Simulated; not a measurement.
# SrB2: what a guessed cell relaxes into, part 2 of 2

The task: take a trial cell of SrB2 to zero force and stress.

DFT PBE, scalar-relativistic, plane waves, PAW. The steps go on from the part before.

## (4) Relaxation on the finer mesh

The end of the coarse run is made exact in the group found at a tolerance of 0.06 Å and reduced to its primitive cell.

input.yaml

```yaml
crystal:
  lattice:
    - [0.0, 3.432054458, 3.432054458]
    - [3.432054458, 0.0, 3.432054458]
    - [3.432054458, 3.432054458, 0.0]
  atoms:
    - { symbol: Sr, position: [0.25, 0.25, 0.25] }
    - { symbol: Sr, position: [0.0, 0.0, 0.0] }
    - { symbol: B, position: [0.625, 0.625, 0.125] }
    - { symbol: B, position: [0.625, 0.125, 0.625] }
    - { symbol: B, position: [0.625, 0.625, 0.625] }
    - { symbol: B, position: [0.125, 0.625, 0.625] }
basis:
  ecutwfc: 420
kpoints:
  mp_grid: { grid: [10, 10, 10] }
hamiltonian:
  xc: pbe
scf:
  occupations: { method: gaussian, width: 0.1 }
output:
  forces: true
  stress: true
  eigenvalues: true
  write_density: true
  write_potential: true
  elf: true
  volumetric_format: npy
relax:
  adjacent_minimum: "off"
  f_tol: 0.01
  max_steps: 80
  cell: { stress_tol: 0.05 }
```

Command:

```bash
$ dft run input.yaml --threads 1 --pin off --max-ram 2560MiB --backend cpu --events-out ev --progress --plain --runs-dir out
```

Log:

```text
Warning: RAYON_NUM_THREADS=1 ignored (pool sized by the plan → 1); use --threads N
Engine: dft, x86_64-unknown-linux-gnu
Pseudopotentials: kind: paw
Pseudopotential: Sr, paw, valence charge 10, recommended cutoff 420 eV (normal), Sr.paw
Pseudopotential: B, paw, valence charge 3, recommended cutoff 420 eV (normal), B.paw
Functional definition: PBE
  parameter kappa = 0.804
  parameter beta = 0.06672455060314922
  exchange = pbe_x(kappa = kappa, mu = beta*pi^2/3)
  correlation = pbe_c(beta = beta)
Crystal: 6 atoms, lattice volume = 80.852 Å³
Basis set: ecut = 420 eV, 1591 PW (Γ), exchange–correlation on 72×72×72 points (8 copies of the dense FFT grid, shifted against one another)
Bands: 22, of which v1, the nominal top of the filled ones, is band 16 counted from 1 (15 counted from 0)
Symmetry: 48 space group operations
Space group: Fd-3m (ITA 227), of the structure as read, at distance tolerance 4.3e-5 Å
k-points: 47 of 1000
Non-local potential: Sr, projectors of the file, l = 0: 3, l = 1: 2, l = 2: 2
Non-local potential: B, projectors of the file, l = 0: 2, l = 1: 2, l = 2: 1
PAW form: soft (Blöchl's): semilocal exchange-correlation on the pseudo side does not see the compensation charge
PAW one-centre angular grid: Sr, 110 points (default); XC on 64 Gauss nodes
PAW one-centre angular grid: B, 110 points (default); XC on 64 Gauss nodes
Initial density: superposition of atomic densities (neutral atoms: chi_scale 0, normalization atom), corrected by the library's trained network
Initial wavefunctions: pseudopotential atomic-orbital guess
Functional: x = pbe(κ = 0.804, μ = 0.2195149727645171), c = pbe(β = 0.06672455060314922)
SCF iter   1: F=—  HF=-7705.244438 eV  |F-HF|=—  |Δ(HF+E_count)|=         —  Δρ=3.43e-3  dr2=1.96e-2  ethr=1.77e-3  ⟨swp⟩=10.3  Hψ=7140  notcnv=0
preconditioner: auto → Kerker (q_TF=auto, 2.338 Å⁻¹)  [metal: Δε(μ)=0.062 eV  Ē_g=12.151 eV  σ=0.100 eV  W_gap=0.32  n_scr=14 (ndim 8)  ℏωp=21.9 eV  f_vac=0.000  D(μ)=2.95/eV (n_scr^D=14)]
SCF iter   2: F=—  HF=-7705.241573 eV  |F-HF|=—  |Δ(HF+E_count)|=   2.87e-3  Δρ=2.10e-3  dr2=7.77e-3  ethr=6.14e-5  ⟨swp⟩=2.1  Hψ=1782  notcnv=0
SCF iter   3: F=—  HF=-7705.239200 eV  |F-HF|=—  |Δ(HF+E_count)|=   2.37e-3  Δρ=4.36e-4  dr2=9.32e-5  ethr=2.43e-5  ⟨swp⟩=2.6  Hψ=1719  notcnv=0
SCF iter   4: F=—  HF=-7705.239221 eV  |F-HF|=—  |Δ(HF+E_count)|=   2.16e-5  Δρ=1.08e-4  dr2=1.45e-5  ethr=2.91e-7  ⟨swp⟩=2.6  Hψ=1748  notcnv=0
SCF iter   5: F=—  HF=-7705.239219 eV  |F-HF|=—  |Δ(HF+E_count)|=   2.30e-6  Δρ=1.38e-5  dr2=1.05e-7  ethr=4.53e-8  ⟨swp⟩=2.1  Hψ=1408  notcnv=0
SCF iter   6: F=-7705.239219 eV  HF=-7705.239219 eV  |F-HF|=7.08e-10  |Δ(HF+E_count)|=   7.06e-8  Δρ=3.64e-6  dr2=6.61e-9  ethr=3.13e-10  ⟨swp⟩=14.2  Hψ=8599  notcnv=0
SCF 1 converged in 6 iterations: F = -7705.239219 eV  dr2 = 6.61e-9
relax step   1: F+E_penalty+E_count = -7705.23921927 eV  Δ(F+E_penalty+E_count) = +0.000e0 eV  max|allowed force component| = 4.934e-17 eV/Å  Δτ_max = 0.0000 Å  P = -0.415 GPa  Ω = 80.852 Å³  (6 SCF iters, dr2 threshold 1.00e-7 eV, accepted)
Crystal: 6 atoms, lattice volume = 80.167 Å³
Basis set: ecut = 420 eV, 1471 PW (Γ), exchange–correlation on 72×72×72 points (8 copies of the dense FFT grid, shifted against one another)
Initial density: handed on by an earlier stage of this run
Initial wavefunctions: those handed on with the density
iter 1 solved again at ethr=1.39e-7 eV; its pass at ethr=3.10e-3 eV (dr2=4.45e-5 eV) is discarded
SCF iter   1: F=—  HF=-7705.239832 eV  |F-HF|=—  |Δ(HF+E_count)|=         —  Δρ=3.18e-4  dr2=5.81e-5  ethr=1.39e-7  ⟨swp⟩=3.0  Hψ=6787  notcnv=0
preconditioner: auto → Kerker (q_TF=auto, 2.341 Å⁻¹)  [metal: Δε(μ)=0.062 eV  Ē_g=12.131 eV  σ=0.100 eV  W_gap=0.33  n_scr=14 (ndim 8)  ℏωp=21.9 eV  f_vac=0.000  D(μ)=2.84/eV (n_scr^D=14)]
SCF iter   2: F=—  HF=-7705.239824 eV  |F-HF|=—  |Δ(HF+E_count)|=   8.73e-6  Δρ=1.76e-4  dr2=2.00e-5  ethr=1.39e-7  ⟨swp⟩=1.0  Hψ=1034  notcnv=0
SCF iter   3: F=—  HF=-7705.239816 eV  |F-HF|=—  |Δ(HF+E_count)|=   7.22e-6  Δρ=2.33e-5  dr2=6.44e-7  ethr=6.26e-8  ⟨swp⟩=2.4  Hψ=1817  notcnv=0
SCF iter   4: F=-7705.239816 eV  HF=-7705.239816 eV  |F-HF|=2.16e-9  |Δ(HF+E_count)|=   7.89e-8  Δρ=4.46e-6  dr2=1.12e-8  ethr=1.34e-9  ⟨swp⟩=11.5  Hψ=8209  notcnv=0
SCF 2 converged in 4 iterations: F = -7705.239816 eV  dr2 = 1.12e-8
relax step   2: F+E_penalty+E_count = -7705.23981635 eV  Δ(F+E_penalty+E_count) = -5.971e-4 eV  max|allowed force component| = 6.476e-17 eV/Å  Δτ_max = 0.0000 Å  P = +0.323 GPa  Ω = 80.167 Å³  energy of the carried Pulay correction = +3.885e-4 eV  (4 SCF iters, dr2 threshold 4.30e-7 eV, accepted)
Crystal: 6 atoms, lattice volume = 80.466 Å³
iter 1 solved again at ethr=2.70e-8 eV; its pass at ethr=3.10e-3 eV (dr2=8.63e-6 eV) is discarded
SCF iter   1: F=—  HF=-7705.239942 eV  |F-HF|=—  |Δ(HF+E_count)|=         —  Δρ=1.43e-4  dr2=1.14e-5  ethr=2.70e-8  ⟨swp⟩=3.0  Hψ=6782  notcnv=0
preconditioner: auto → Kerker (q_TF=auto, 2.340 Å⁻¹)  [metal: Δε(μ)=0.067 eV  Ē_g=12.122 eV  σ=0.100 eV  W_gap=0.35  n_scr=14 (ndim 8)  ℏωp=21.9 eV  f_vac=0.000  D(μ)=2.86/eV (n_scr^D=14)]
SCF iter   2: F=—  HF=-7705.239945 eV  |F-HF|=—  |Δ(HF+E_count)|=   3.06e-6  Δρ=7.84e-5  dr2=3.90e-6  ethr=2.70e-8  ⟨swp⟩=1.0  Hψ=1034  notcnv=0
SCF iter   3: F=-7705.239944 eV  HF=-7705.239944 eV  |F-HF|=4.96e-8  |Δ(HF+E_count)|=   1.40e-6  Δρ=1.02e-5  dr2=1.20e-7  ethr=8.14e-10  ⟨swp⟩=8.9  Hψ=8447  notcnv=0
SCF 3 converged in 3 iterations: F = -7705.239944 eV  dr2 = 1.20e-7
relax step   3: F+E_penalty+E_count = -7705.23994369 eV  Δ(F+E_penalty+E_count) = -1.273e-4 eV  max|allowed force component| = 1.634e-16 eV/Å  Δτ_max = 0.0000 Å  P = -0.003 GPa  Ω = 80.466 Å³  energy of the carried Pulay correction = +2.189e-4 eV  (3 SCF iters, dr2 threshold 2.60e-7 eV, accepted)
Initial wavefunctions: pseudopotential atomic-orbital guess (no wavefunctions were taken with the density)
iter 1 solved again at ethr=5.24e-7 eV; its pass at ethr=3.10e-3 eV (dr2=1.68e-4 eV) is discarded
SCF iter   1: F=—  HF=-7705.239684 eV  |F-HF|=—  |Δ(HF+E_count)|=         —  Δρ=1.22e-5  dr2=1.02e-7  ethr=5.24e-7  ⟨swp⟩=3.4  Hψ=9756  notcnv=0
eigensolver tolerance schedule: the retry pair's looser diagonalisation over-reported the residual by 1643.65 of it (diagonalisation noise at 0.38 of the residual, at the tolerance the schedule requests for it); recorded, not acted on — ethr = c·dr2/N_el stays at c = 1.0e-1
preconditioner: auto → Kerker (q_TF=auto, 2.340 Å⁻¹)  [metal: Δε(μ)=0.067 eV  Ē_g=12.121 eV  σ=0.100 eV  W_gap=0.35  n_scr=14 (ndim 8)  ℏωp=21.9 eV  f_vac=0.000  D(μ)=2.86/eV (n_scr^D=14)]
SCF iter   2: F=—  HF=-7705.239690 eV  |F-HF|=—  |Δ(HF+E_count)|=   5.75e-6  Δρ=7.90e-6  dr2=5.95e-8  ethr=3.18e-10  ⟨swp⟩=3.1  Hψ=2337  notcnv=0
SCF iter   3: F=—  HF=-7705.239690 eV  |F-HF|=—  |Δ(HF+E_count)|=   4.94e-9  Δρ=1.49e-6  dr2=7.20e-10  ethr=1.86e-10  ⟨swp⟩=2.0  Hψ=1417  notcnv=0
SCF iter   4: F=—  HF=-7705.239690 eV  |F-HF|=—  |Δ(HF+E_count)|=  2.31e-10  Δρ=6.38e-7  dr2=1.36e-10  ethr=2.25e-12  ⟨swp⟩=2.4  Hψ=1795  notcnv=0
SCF iter   5: F=-7705.239690 eV  HF=-7705.239690 eV  |F-HF|=2.73e-12  |Δ(HF+E_count)|=  8.28e-11  Δρ=6.90e-8  dr2=3.10e-12  ethr=1.00e-12  ⟨swp⟩=8.3  Hψ=5884  notcnv=0
SCF 4 converged in 5 iterations: F = -7705.239690 eV  dr2 = 3.10e-12
relax step   4: F+E_penalty+E_count = -7705.23968982 eV  Δ(F+E_penalty+E_count) = +2.539e-4 eV  max|allowed force component| = 1.388e-16 eV/Å  Δτ_max = 0.0000 Å  P = -0.006 GPa  Ω = 80.466 Å³  stress off target by 5.53e-3 GPa  SCF on the basis re-selected at this cell (its energy is not comparable with the rows above)  (5 SCF iters)
basis re-selected at this cell: Δ(F+E_penalty+E_count) = +2.539e-4 eV, ΔP = -0.003 GPa vs the last step (what re-selecting the basis moved, of the pressure what is left beyond the Pulay correction that the steps carried, after the strain that the cell walked since its last selection, with what the two solves' SCF thresholds leave and, on support functions, any second-order correction that the steps lacked; it is no measure of the basis error at this ecutwfc). This SCF's stress stands 5.53e-3 GPa from its target on what of the cell is left free (relax.cell.stress_tol is 5.00e-2 GPa) and its largest allowed force component is 1.39e-16 eV/Å (relax.f_tol is 1.00e-2 eV/Å): within both
SCF converged after 5 iterations
Free energy (F): -7705.239690 eV
Harris-Foulkes:  -7705.239690 eV  (|F-HF|=2.73e-12)
Internal energy: -7705.225367 eV  (E = F + TS)
E sigma→0 (E₀):  -7705.232528 eV
Entropy (-TS):   -0.014323 eV (-2.387 meV/atom)
Fermi energy:    10.625010 eV
--- Per-component energies (eV) ---
  E_band       = -56.215060
  E_kinetic    = 666.740935
  E_local      = -1106.529264  (includes V_loc(G=0)·N_el)
  E_nonlocal   = 454.337859
  E_hartree    = 246.143709
  E_xc         = -471.637008
  E_vxc        = -472.604616  (∫ρ·V_xc dr)
  E_paw        = -5702.416867  (= ΣΔE_a)
  E_vpaw       = -90.447395  (= ΣTr[D̂ρ^β])
  E_aug_tail   = -0.000011  (compensation charges beyond the density's cutoff)
  E_ewald      = -1791.864720
  E_smearing   = -0.014323  (= −TS)
  E_closure    = 0.000000  (closes the sum)
  Σ components = -7705.239690   (vs F -7705.239690, Δ=0.00e0)
--- Forces (eV/Å), atoms counted from 1 ---
  atom   1  Sr    -0.00000000    -0.00000000    -0.00000000
  atom   2  Sr     0.00000000     0.00000000     0.00000000
  atom   3  B     -0.00000000     0.00000000     0.00000000
  atom   4  B     -0.00000000    -0.00000000    -0.00000000
  atom   5  B     -0.00000000     0.00000000     0.00000000
  atom   6  B     -0.00000000    -0.00000000     0.00000000
  max |Σ_I F_I| component: 3.70e-17 eV/Å
--- Stress (GPa, compression-positive) ---
       -0.005534      -0.000000      -0.000000
       -0.000000      -0.005534       0.000000
       -0.000000       0.000000      -0.005534
  P = ⅓ Tr σ = -0.0055 GPa (-0.055 kbar)
--- Band table (eV; the first three rows and the last of 47) ---
  k-point 0: bands = ["-23.9048", "-23.2405", "-6.3917", "-6.3917", "-6.3917", "-5.4043", "-5.4043", "-5.4043", "0.5031", "6.3191", "7.4543", "7.4543", "7.4543", "8.1519", "8.1519", "8.4393", "8.4393", "8.4393", "16.4679", "16.5874", "16.5874", "16.5874"]
  k-point 1: bands = ["-23.8931", "-23.2530", "-6.4178", "-6.4157", "-6.4157", "-5.4002", "-5.3785", "-5.3785", "0.6288", "5.8245", "7.1293", "7.1293", "7.7050", "8.4230", "8.4230", "8.6784", "8.6807", "8.6807", "16.0405", "16.0405", "16.4766", "16.8214"]
  k-point 2: bands = ["-23.8599", "-23.2883", "-6.4916", "-6.4733", "-6.4733", "-5.3776", "-5.3161", "-5.3161", "0.9704", "5.0550", "6.7284", "6.7284", "7.5766", "8.5696", "8.5696", "9.4673", "9.4673", "9.6875", "15.1495", "15.1495", "15.9872", "17.0137"]
  k-point 46: bands = ["-23.5782", "-23.5782", "-6.8582", "-6.8582", "-5.9445", "-5.9445", "-4.9720", "-4.9720", "2.7354", "2.7354", "6.1448", "6.1448", "9.0568", "9.0568", "9.9341", "9.9341", "11.9600", "11.9600", "13.6749", "13.6749", "14.4385", "14.4385"]
--- Relaxed structure (3 steps of the walk, 3 accepted, 1 SCFs on fresh bases) ---
  F+E_penalty+E_count = -7705.23968982 eV   max|allowed force component| = 1.388e-16 eV/Å   (the final SCF, on the basis selected at the relaxed cell)
  cell:  # Å, volume = 80.4657 Å³
    - [2.547686016447794e-35, 3.426575114127852, 3.426575114127852]
    - [3.426575114127852, 8.916901057567282e-35, 3.426575114127852]
    - [3.426575114127852, 3.426575114127852, 1.2738430082238982e-35]
  atoms:
    - { symbol: Sr, position: [0.25, 0.25, 0.25] }
    - { symbol: Sr, position: [-4.403177916414591e-34, 1.1141597687108195e-34, 3.5563239398472024e-34] }
    - { symbol: B, position: [0.6250000000000001, 0.6250000000000001, 0.125] }
    - { symbol: B, position: [0.6250000000000001, 0.125, 0.6250000000000002] }
    - { symbol: B, position: [0.6250000000000001, 0.6250000000000001, 0.6250000000000001] }
    - { symbol: B, position: [0.125, 0.6250000000000001, 0.6250000000000002] }
```

Wall time 14 s (1 thread of Intel Xeon Platinum 8488C (Sapphire Rapids), shared host); peak memory 0.45 GiB.

The steps of the relaxation:

| step | energy from step 1 (eV/cell) | largest force component (eV/Å) | pressure (GPa) | volume (Å³) |
| --- | --- | --- | --- | --- |
| 1 | 0.0000 | 0.0000 | -0.41 | 80.85 |
| 2 | -0.0006 | 0.0000 | 0.32 | 80.17 |
| 3 | -0.0007 | 0.0000 | 0.00 | 80.47 |
| 4 | -0.0005 | 0.0000 | -0.01 | 80.47 |

Step 1 is the start. Step 4 repeats the geometry before it on a plane-wave basis chosen anew for that cell, so its energy need not be comparable with the rows above.

Lengths and angles in the start's conventional setting:

|  | before | after | change |
| --- | --- | --- | --- |
| a (Å) | 6.864 | 6.853 | -0.2 % |
| b (Å) | 6.864 | 6.853 | -0.2 % |
| c (Å) | 6.864 | 6.853 | -0.2 % |
| volume (Å³/atom) | 13.48 | 13.41 | -0.5 % |
| shortest distance (Å) | 2.427 | 2.423 | -0.2 % |
| space group (0.01 Å) | Fd-3m | Fd-3m | same |

Forces and stress were held to the start's 48 operations: a distortion of lower symmetry was not tested.

Axes a, b and c in the maps are those of this run's conventional cell (a, b, c = 6.853, 6.853, 6.853 Å).

Density in a lattice plane of the grid's cell (edges 6.85 and 6.85 Å, at 0.125 of the third edge), which holds B.

Ten even steps from '0' (0.12 e/Å³) to '9' (1.16 e/Å³):
```
752100134432110000000025
221001244233210000000012
000001233244210012221000
000001123443100125752000
012221112221000147974100
134432110000000025752100
244233210000000012221001
233244210012221000000001
123443100125752000000001
112221000147974100012221
110000000025752100134432
210000000012221001244233
210012221000000001233244
100125752000000001123443
000147974100012221112221
000025752100134432110000
000012221001244233210000
221000000001233244210012
752000000001123443100125
974100012221112221000147
```
Columns run along the first of these edges and rows up along the second, over one cell in 24 and 20 even steps from the bottom left corner. Atoms in the plane (fractional): B at (0.38, 0.88), B at (0.88, 0.38), B at (0.12, 0.62), B at (0.62, 0.12).

ELF in the same plane.

Values, 12 rows by 12 columns:
```
0.55 0.21 0.17 0.73 0.34 0.25 0.67 0.34 0.16 0.09 0.04 0.31
0.09 0.16 0.34 0.67 0.25 0.34 0.73 0.16 0.21 0.55 0.31 0.04
0.51 0.73 0.67 0.58 0.67 0.73 0.51 0.09 0.54 0.78 0.55 0.09
0.73 0.34 0.24 0.67 0.34 0.17 0.09 0.04 0.31 0.54 0.21 0.16
0.67 0.24 0.34 0.73 0.16 0.21 0.55 0.31 0.04 0.09 0.16 0.34
0.58 0.67 0.73 0.51 0.09 0.55 0.78 0.55 0.09 0.51 0.73 0.67
0.67 0.34 0.16 0.09 0.04 0.31 0.55 0.21 0.17 0.73 0.34 0.25
0.73 0.16 0.21 0.55 0.31 0.04 0.09 0.16 0.34 0.67 0.25 0.34
0.51 0.09 0.54 0.78 0.55 0.09 0.51 0.73 0.67 0.58 0.67 0.73
0.09 0.04 0.31 0.54 0.21 0.16 0.73 0.34 0.24 0.67 0.34 0.17
0.55 0.31 0.04 0.09 0.16 0.34 0.67 0.24 0.34 0.73 0.16 0.21
0.78 0.55 0.09 0.51 0.73 0.67 0.58 0.67 0.73 0.51 0.09 0.55
```
Columns run along the first of these edges and rows up along the second, over one cell in 12 and 12 even steps from the bottom left corner. Atoms in the plane (fractional): B at (0.38, 0.88), B at (0.88, 0.38), B at (0.12, 0.62), B at (0.62, 0.12).

Both are smooth fields of the valence electrons: close to the nuclei they are not physical.

Outside the cores ELF peaks at 0.79 beside B, off the lines to its neighbours, 0.8 Å from B.

## (5) Results

The summary covers parts 1 to 2. Changes of volume or cell count from the first structure of part 1.

| quantity | value |
| --- | --- |
| symmetry at the end (tolerance 0.05 Å) | space group Fd-3m (No. 227) |
| conventional cell | a = 6.853 Å, b = 6.853 Å, c = 6.853 Å, α = 90.00°, β = 90.00°, γ = 90.00° |
| volume | 13.41 Å³/atom |
| energy over the elements | +1.14 eV/atom |
| gap on the mesh | none (metal) |

What this shows: The space group Fd-3m (No. 227) is kept, and the volume per atom shrinks by 10.0 % from the first guess. The formation energy is positive, so the separate elements lie lower. No finished test with a distortion of lower symmetry is shown, so the end may be a saddle point.
